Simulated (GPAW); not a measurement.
## Ta3Cu: equation of state with r2SCAN

Ta3Cu:

```
Ta Cu
1.0
    -2.00651    2.00651    4.20817
     2.00651   -2.00651    4.20817
     2.00651    2.00651   -4.20817
Ta Cu
3 1
Direct
  0.50000 0.50000 0.00000
  0.25000 0.75000 0.50000
  0.75000 0.25000 0.50000
  0.00000 0.00000 0.00000
```

The cell comes from a database or a generator and needn't be the stable form of this composition.

```
Program             : GPAW 26.7.0
Task                : equation of state
Functional          : r2SCAN
Potentials or basis : GPAW PAW data sets (gpaw-data 1.2.1)
Cutoff              : 600 eV
Basis               : pw
k mesh              : 6 × 6 × 6
Occupations         : fermi-dirac, width 0.05 eV
Spin                : no spin polarisation
Ranks               : 4
Maxiter             : 150
Eos scales          : [0.94, 0.96, 0.98, 1.0, 1.02, 1.04, 1.06]
```

- Equilibrium volume: 16.79 Å³/atom (rough: see the caveat)
- Bulk modulus at fixed shape and positions: 190 GPa (rough)

Energy against volume, from the lowest point:
```tsv
volume (Å³/atom)	energy (meV/atom)
15.926	27.78
16.265	9.35
16.604	0.39
16.942	0.00
17.281	7.40
17.620	21.85
17.959	42.70
```

Run time: 13 min on 4 MPI ranks on Arm Neoverse V1, with other jobs on the host, peak memory 0.79 GiB a rank.

Caveat: the k mesh is coarse (spacing up to 0.37 Å⁻¹), so the values aren't converged; with this Cu data set, volumes or pressures lay over 1.5 % or 2 GPa off other programs in two to four cells of ten; the cell was scaled at fixed shape and fractional positions, which overstates the stiffness of a crystal with free parameters, most of all of layers and chains; the PAW data sets were made with another functional, which shifts forces and pressure a little. The run has no spin-orbit coupling, so splittings on Ta are missing.
